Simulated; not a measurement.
**GaGe: energies, forces and stress near the listed structure**

How do energy, forces, pressure and gap of GaGe change under distortions that keep the symmetry, other functionals? Each case is one self-consistent run.

Program: an electronic-structure code. Level of theory: DFT PBEsol, scalar-relativistic, plane waves, PAW. These are calculated values, not measurements.

**1. The starting structure**

The structure is cubic, space group F-43m (No. 216). The conventional cell has a = 5.796 Å, b = 5.796 Å, c = 5.796 Å, α = 90.00°, β = 90.00°, γ = 90.00°. Ga (site symmetry -43m) has 4 Ge at 2.51 Å as nearest neighbours. Around Ge (site symmetry -43m) lie 4 Ga at 2.51 Å.

Coordinates:

```
CELL_PARAMETERS angstrom
0.00000 2.89784 2.89784
2.89784 0.00000 2.89784
2.89784 2.89784 0.00000
ATOMIC_POSITIONS crystal
Ga 0.75000 0.75000 0.75000
Ge 0.00000 0.00000 0.00000
```

The structure comes from the Materials Project (structure only).

**2. A distortion that keeps the symmetry**

Against the listed cell: strain xx, yy, zz, yz, xz, xy = +4.5, +4.5, +4.5, +0.0, +0.0, +0.0 %.

The input, input.yaml:

```yaml
crystal:
  lattice:
    - [0.0, 3.02824698, 3.02824698]
    - [3.02824698, 0.0, 3.02824698]
    - [3.02824698, 3.02824698, 0.0]
  atoms:
    - { symbol: Ga, position: [0.75, 0.75, 0.75] }
    - { symbol: Ge, position: [0.0, 0.0, 0.0] }
basis:
  ecutwfc: 420
kpoints:
  mp_grid: { grid: [12, 12, 12] }
hamiltonian:
  xc: pbesol
scf:
  occupations: { method: gaussian, width: 0.1 }
output:
  forces: true
  stress: true
  eigenvalues: true
```

The program printed, cut to the lines that bear on the results:

```text
Warning: RAYON_NUM_THREADS=1 ignored (pool sized by the plan → 1); use --threads N
[...]
Pseudopotentials: kind: paw
Pseudopotential: Ga, paw, valence charge 13, recommended cutoff 420 eV (normal), Ga.paw
Pseudopotential: Ge, paw, valence charge 14, recommended cutoff 420 eV (normal), Ge.paw
Functional definition: PBEsol
[...]
Crystal: 2 atoms, lattice volume = 55.540 Å³
Basis set: ecut = 420 eV, 1067 PW (Γ), exchange–correlation on 60×60×60 points (8 copies of the dense FFT grid, shifted against one another)
Bands: 18, of which v1, the nominal top of the filled ones, is band 14 counted from 1 (13 counted from 0)
Symmetry: 24 space group operations
Space group: F-43m (ITA 216), of the structure as read, at distance tolerance 3.8e-5 Å
k-points: 72 of 1728 (time reversal used)
[...]
SCF iter   1: F=—  HF=-7996.093310 eV  |F-HF|=—  |Δ(HF+E_count)|=         —  Δρ=3.33e-3  dr2=7.10e-3  ethr=1.77e-3  ⟨swp⟩=5.4  Hψ=6001  notcnv=0
[...]
SCF iter   6: F=-7996.091747 eV  HF=-7996.091747 eV  |F-HF|=2.62e-8  |Δ(HF+E_count)|=   4.22e-6  Δρ=1.49e-5  dr2=7.99e-8  ethr=3.70e-10  ⟨swp⟩=3.9  Hψ=6114  notcnv=0
[...]
SCF converged after 6 iterations
Free energy (F): -7996.091747 eV
[...]
E sigma→0 (E₀):  -7996.087927 eV
Entropy (-TS):   -0.007640 eV (-3.820 meV/atom)
Fermi energy:    4.882512 eV
[...]
--- Forces (eV/Å), atoms counted from 1 ---
  atom   1  Ga     0.00000000    -0.00000000     0.00000000
  atom   2  Ge    -0.00000000     0.00000000     0.00000000
[...]
--- Stress (GPa, compression-positive) ---
       -6.536357      -0.000000       0.000000
       -0.000000      -6.536357       0.000000
       -0.000000      -0.000000      -6.536357
  P = ⅓ Tr σ = -6.5364 GPa (-65.364 kbar)
--- Band table (eV; the first three rows and the last of 72) ---
  k-point 0: bands = ["-19.0754", "-19.0754", "-19.0754", "-19.0628", "-19.0628", "-9.3661", "-9.3661", "-9.3661", "-9.3254", "-9.3254", "-4.9591", "5.7322", "6.3625", "6.3625", "6.3625", "8.9794", "8.9794", "8.9794"]
[...]
```

It took 10 s on 1 thread of an Arm CPU, shared host; peak memory 0.37 GiB.

**3. Functional and cell changed: LDA**

Against the listed cell: strain xx, yy, zz, yz, xz, xy = +3.9, +3.9, +3.9, +0.0, +0.0, +0.0 %.

input.yaml: that of step 2 with these lines changed.

```diff
@@ -2,5 +2,5 @@
   lattice:
-    - [0.0, 3.02824698, 3.02824698]
-    - [3.02824698, 0.0, 3.02824698]
-    - [3.02824698, 3.02824698, 0.0]
+    - [0.0, 3.0108309376, 3.0108309376]
+    - [3.0108309376, 0.0, 3.0108309376]
+    - [3.0108309376, 3.0108309376, 0.0]
   atoms:
@@ -13,3 +13,3 @@
 hamiltonian:
-  xc: pbesol
+  xc: lda
 scf:
```

The program printed, cut to the lines that bear on the results:

```text
Warning: RAYON_NUM_THREADS=1 ignored (pool sized by the plan → 1); use --threads N
[...]
[... 3 set-up lines as earlier in the session ...]
Functional definition: SPW92
[...]
Crystal: 2 atoms, lattice volume = 54.587 Å³
Basis set: ecut = 420 eV, 1067 PW (Γ)
Bands: 18, of which v1, the nominal top of the filled ones, is band 14 counted from 1 (13 counted from 0)
[... 2 set-up lines as earlier in the session ...]
k-points: 72 of 1728 (time reversal used)
[...]
SCF iter   1: F=—  HF=-7922.054713 eV  |F-HF|=—  |Δ(HF+E_count)|=         —  Δρ=5.47e-3  dr2=6.82e-3  ethr=1.77e-3  ⟨swp⟩=5.4  Hψ=6007  notcnv=0
[...]
SCF iter   7: F=-7922.052797 eV  HF=-7922.052797 eV  |F-HF|=3.94e-9  |Δ(HF+E_count)|=   2.04e-8  Δρ=3.74e-6  dr2=8.76e-9  ethr=3.70e-10  ⟨swp⟩=5.4  Hψ=4860  notcnv=0
[...]
SCF converged after 7 iterations
Free energy (F): -7922.052797 eV
[...]
E sigma→0 (E₀):  -7922.049029 eV
Entropy (-TS):   -0.007536 eV (-3.768 meV/atom)
Fermi energy:    4.865242 eV
[...]
--- Forces (eV/Å), atoms counted from 1 ---
  atom   1  Ga     0.00000000    -0.00000000     0.00000000
  atom   2  Ge    -0.00000000     0.00000000    -0.00000000
[...]
--- Stress (GPa, compression-positive) ---
       -7.448504      -0.000000       0.000000
        0.000000      -7.448504       0.000000
        0.000000       0.000000      -7.448504
  P = ⅓ Tr σ = -7.4485 GPa (-74.485 kbar)
--- Band table (eV; the first three rows and the last of 72) ---
  k-point 0: bands = ["-19.1899", "-19.1899", "-19.1899", "-19.1765", "-19.1765", "-9.4879", "-9.4879", "-9.4879", "-9.4453", "-9.4453", "-5.0885", "5.7035", "6.3694", "6.3694", "6.3694", "8.9919", "8.9919", "8.9919"]
[...]
```

It took 10 s on 1 thread of an Arm CPU, shared host; peak memory 0.36 GiB.

**4. A change within the space group**

Against the listed cell: strain xx, yy, zz, yz, xz, xy = -1.3, -1.3, -1.3, +0.0, +0.0, +0.0 %.

The input, input.yaml:

```yaml
crystal:
  lattice:
    - [0.0, 2.8612152518, 2.8612152518]
    - [2.8612152518, 0.0, 2.8612152518]
    - [2.8612152518, 2.8612152518, 0.0]
  atoms:
    - { symbol: Ga, position: [0.75, 0.75, 0.75] }
    - { symbol: Ge, position: [0.0, 0.0, 0.0] }
basis:
  ecutwfc: 420
kpoints:
  mp_grid: { grid: [12, 12, 12] }
hamiltonian:
  xc: pbesol
scf:
  occupations: { method: gaussian, width: 0.1 }
output:
  forces: true
  stress: true
  eigenvalues: true
  populations: true
```

The program printed, cut to the lines that bear on the results:

```text
Warning: RAYON_NUM_THREADS=1 ignored (pool sized by the plan → 1); use --threads N
[...]
[... 4 set-up lines as earlier in the session ...]
[...]
Crystal: 2 atoms, lattice volume = 46.847 Å³
Basis set: ecut = 420 eV, 941 PW (Γ), exchange–correlation on 60×60×60 points (8 copies of the dense FFT grid, shifted against one another)
Bands: 18, of which v1, the nominal top of the filled ones, is band 14 counted from 1 (13 counted from 0)
[... 1 set-up line as earlier in the session ...]
Space group: F-43m (ITA 216), of the structure as read, at distance tolerance 3.6e-5 Å
k-points: 72 of 1728 (time reversal used)
[...]
SCF converged after 7 iterations
Free energy (F): -7996.320039 eV
[...]
E sigma→0 (E₀):  -7996.316357 eV
Entropy (-TS):   -0.007365 eV (-3.682 meV/atom)
Fermi energy:    6.586545 eV
[...]
--- Forces (eV/Å), atoms counted from 1 ---
  atom   1  Ga     0.00000000    -0.00000000     0.00000000
  atom   2  Ge    -0.00000000     0.00000000    -0.00000000
[...]
--- Stress (GPa, compression-positive) ---
       -0.658444       0.000000      -0.000000
        0.000000      -0.658444       0.000000
       -0.000000      -0.000000      -0.658444
  P = ⅓ Tr σ = -0.6584 GPa (-6.584 kbar)
--- Band table (eV; the first three rows and the last of 72) ---
  k-point 0: bands = ["-17.3090", "-17.3090", "-17.3090", "-17.2871", "-17.2871", "-7.7129", "-7.7129", "-7.7129", "-7.6454", "-7.6454", "-4.1389", "8.3902", "8.3902", "8.3902", "9.0229", "11.0497", "11.0497", "11.0497"]
[...]
--- Löwdin populations: 2 sites ---
  site symbol       q [e]
     0     Ga     13.0646
     1     Ge     13.8978
  spilling = 0.001394 (of n_electrons = 27.000000)
```

Wall time 13 s (1 thread of an Arm CPU, shared host); peak memory 0.36 GiB.

Per atom:

```
atom  Löwdin electrons
 Ga1             13.06
 Ge2             13.90
```

**5. All points side by side**

```
step                                  case  energy (meV/atom)  pressure (GPa)  largest force (eV/Å)  gap on the mesh (eV)
   2  a distortion that keeps the symmetry               +0.0            -6.5                  0.00                  0.00
   3      functional and cell changed: LDA                n/a            -7.4                  0.00                  0.00
   4       a change within the space group             -114.2            -0.7                  0.00                  0.00
```

Energies are counted from step 2, with the smearing taken to zero. Other atoms or functionals have another zero of energy (n/a). A gap of 0.00 means none on the mesh at this level.

In words: The distorted cells of the listed formula and level show no gap on the mesh.
